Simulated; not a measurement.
# SiGeHO (quartet): correlated methods under varied settings at a displaced geometry (v2)

Aim: run SiGeHO (quartet) at one geometry under a spread of methods and options, and see what each costs and gives.

Method: the settings change from run to run; program: unnamed code, Gaussian basis.

28 further runs of the same task are left out: 13 that didn't finish, 15 set aside as unsound or not needed. Runs told in other sessions of the task aren't counted.

### Step 1. The geometry

The geometry is a PBE0/def2-TZVP stationary point (not a proven minimum) with its atoms shifted at random (size 0.100 Å). No spin-orbit coupling is included. The filled d shell of Ge may be among the frozen orbitals whatever the setting's name suggests.

4 atoms, charge 0, spin multiplicity 4.

Atoms are counted from 1 here; the program's logs count them from 0.

Bond lengths: Ge1–Si2 2.364 Å, Ge1–H4 1.542 Å, Si2–O3 1.612 Å. Angles: Si2–Ge1–H4 129.3°, Ge1–Si2–O3 76.6°.

### Step 2. BCCD(T) on ROHF/6-31G

in.yaml

```yaml
crystal:
  periodic: [false, false, false]
  atoms:
    - {symbol: Ge, position_ang: [0.051369, -0.039079, 0.848192]}
    - {symbol: Si, position_ang: [-0.113506, 0.629101, -1.413726]}
    - {symbol: O, position_ang: [-0.036885, -0.978901, -1.503153]}
    - {symbol: H, position_ang: [0.046223, 0.825394, 2.125220]}
basis:
  gaussian: {orbitals: 6-31G}
magnetization: {spin_polarized: false, initial_magnetization: 3}
correlation: {method: bccd_t, electrons: outside_noble_gas}
```

Command:

```sh
> dft run in.yaml --threads 1 --pin off --events-out ev --progress --plain --max-ram 2393MiB
```

Output, shortened:

```text
Functional definition: HF
  name "HF"
  cite "Fock, Z. Phys. 61, 126 (1930) doi:10.1007/BF01340294"
  parent pbe
[...]
497 factors; integrals over basis functions are off by at most 4.5e-4 eV
[...]
mean field -66374.73243943 eV, -2439.2264267395 hartree, gradient 6.1e-6 eV, S^2 3.750000; 10 other end points of the search recorded, 0 dependent functions left out
[...]
determinant -66374.73243943 eV, -2439.2264267395 hartree, with singles and doubles -66380.79173897 eV, -2439.4491018905 hartree
determinant -66373.00266526 eV, -2439.1628587111 hartree, with singles and doubles -66378.05385279 eV, -2439.3484864290 hartree
determinant -66372.00298631 eV, -2439.1261211876 hartree, with singles and doubles -66377.78634958 eV, -2439.3386558676 hartree
determinant -66371.64867715 eV, -2439.1131005660 hartree, with singles and doubles -66377.73334139 eV, -2439.3367078524 hartree
20 core orbitals not correlated: weight in the atoms' cores, before any rotation towards them, 0.998 or more for the frozen orbitals, at most 0.001 for the correlated occupied ones
reference -66374.73243943 eV, -2439.2264267395 hartree; 9, 6 occupied and 24, 27 virtual orbitals, 497 factors
second order -4.91590145 eV of doubles, -0.10945470 eV of singles
cycle   1  -5.93422053 eV  change    1.3e-1 eV  update   6.2e-2
[...]
cycle  14  -5.99820883 eV  change    2.0e-6 eV  update   1.3e-5
perturbative correction -0.31450203 eV, -0.0115577364 hartree
Total energy: -66381.04515029 eV, -2439.4584145847 hartree
```

Run time: 9 s. Hardware: 1 thread of Arm Neoverse V1, shared host.

From the report: correlation -6.3127 eV; largest double amplitude 0.07.

### Step 3. MP2 on ROHF/cc-pVDZ

in.yaml: that of step 2 with these lines changed.

```diff
@@ -8,4 +8,5 @@
 basis:
-  gaussian: {orbitals: 6-31G}
+  gaussian: {orbitals: cc-pVDZ}
 magnetization: {spin_polarized: false, initial_magnetization: 3}
-correlation: {method: bccd_t, electrons: outside_noble_gas}
+correlation: {method: mp2, electrons: outside_noble_gas}
+output: {forces: true}
```

Same command.

Output, shortened:

```text
Functional definition: HF
  name "HF"
  cite "Fock, Z. Phys. 61, 126 (1930) doi:10.1007/BF01340294"
  parent pbe
[...]
683 factors; integrals over basis functions are off by at most 1.1e-3 eV
[...]
mean field -66385.38531270 eV, -2439.6179126112 hartree, gradient 2.9e-6 eV, S^2 3.750000; 6 other end points of the search recorded, 0 dependent functions left out
[...]
20 core orbitals not correlated: weight in the atoms' cores, before any rotation towards them, 0.999 or more for the frozen orbitals, at most 0.000 for the correlated occupied ones
reference -66385.38531270 eV, -2439.6179126112 hartree; 9, 6 occupied and 35, 38 virtual orbitals, 683 factors
second order -8.22458852 eV of doubles, -0.19200006 eV of singles
[...]
Total energy: -66393.80190127 eV, -2439.9272165364 hartree
Atom 0 at     0.051369    -0.039079     0.848192 Å, force     0.028825    -0.957224     0.104248 eV/Å
Atom 1 at    -0.113506     0.629101    -1.413726 Å, force    -0.009920    -1.056601    -0.934040 eV/Å
Atom 2 at    -0.036885    -0.978901    -1.503153 Å, force    -0.022260     1.764582     0.850267 eV/Å
Atom 3 at     0.046223     0.825394     2.125220 Å, force     0.003356     0.249243    -0.020475 eV/Å
Dipole moment:    -0.015290     0.507453     0.166247 e Å
```

It took 8 s on 1 thread of Arm Neoverse V1, shared host.

### Step 4. MP2 on UHF/cc-pVDZ

in.yaml: that of step 3 with these lines changed.

```diff
@@ -9,4 +9,3 @@
   gaussian: {orbitals: cc-pVDZ}
-magnetization: {spin_polarized: false, initial_magnetization: 3}
+magnetization: {spin_polarized: true, initial_magnetization: 3}
 correlation: {method: mp2, electrons: outside_noble_gas}
-output: {forces: true}
```

Same command.

Output, shortened:

```text
Functional definition: HF
  name "HF"
  cite "Fock, Z. Phys. 61, 126 (1930) doi:10.1007/BF01340294"
  parent pbe
[...]
683 factors; integrals over basis functions are off by at most 1.1e-3 eV
[...]
mean field -66385.74462469 eV, -2439.6311170835 hartree, gradient 2.8e-6 eV, S^2 3.803644; 4 other end points of the search recorded, 0 dependent functions left out
20 core orbitals not correlated: weight in the atoms' cores, before any rotation towards them, 0.999 or more for the frozen orbitals, at most 0.000 for the correlated occupied ones
reference -66385.74462469 eV, -2439.6311170835 hartree; 9, 6 occupied and 35, 38 virtual orbitals, 683 factors
second order -8.11695866 eV of doubles, -0.00000000 eV of singles
Total energy: -66393.86158335 eV, -2439.9294098125 hartree
```

Wall time 3.5 s (1 thread of Arm Neoverse V1, shared host).

From the report: ⟨S²⟩ of the determinant 3.804 (pure quartet: 3.75).

### Step 5. All runs side by side

```
                level         correlated  functions  energy (eV)   time
BCCD(T) on ROHF/6-31G  outside noble gas         53  -66381.0452    9 s
  MP2 on ROHF/cc-pVDZ  outside noble gas         64  -66393.8019    8 s
   MP2 on UHF/cc-pVDZ  outside noble gas         64  -66393.8616  3.5 s
```

### Step 6. What came out

| quantity | value |
| --- | --- |
| runs | 3 |
| quickest | MP2 on UHF/cc-pVDZ, 3.5 s |
| slowest | BCCD(T) on ROHF/6-31G, 9 s |

What this shows: Total energies in different bases, with other cores or another treatment of relativity can't be set against each other. «valence» and «outside noble gas» are the program's key words; the logs give how many orbitals each freezes, and for Ga to Kr the 3d shell needn't follow the word's plain sense. BCCD(T) on ROHF/6-31G took 3 times as long as MP2 on UHF/cc-pVDZ; the jobs differ in more than the method.
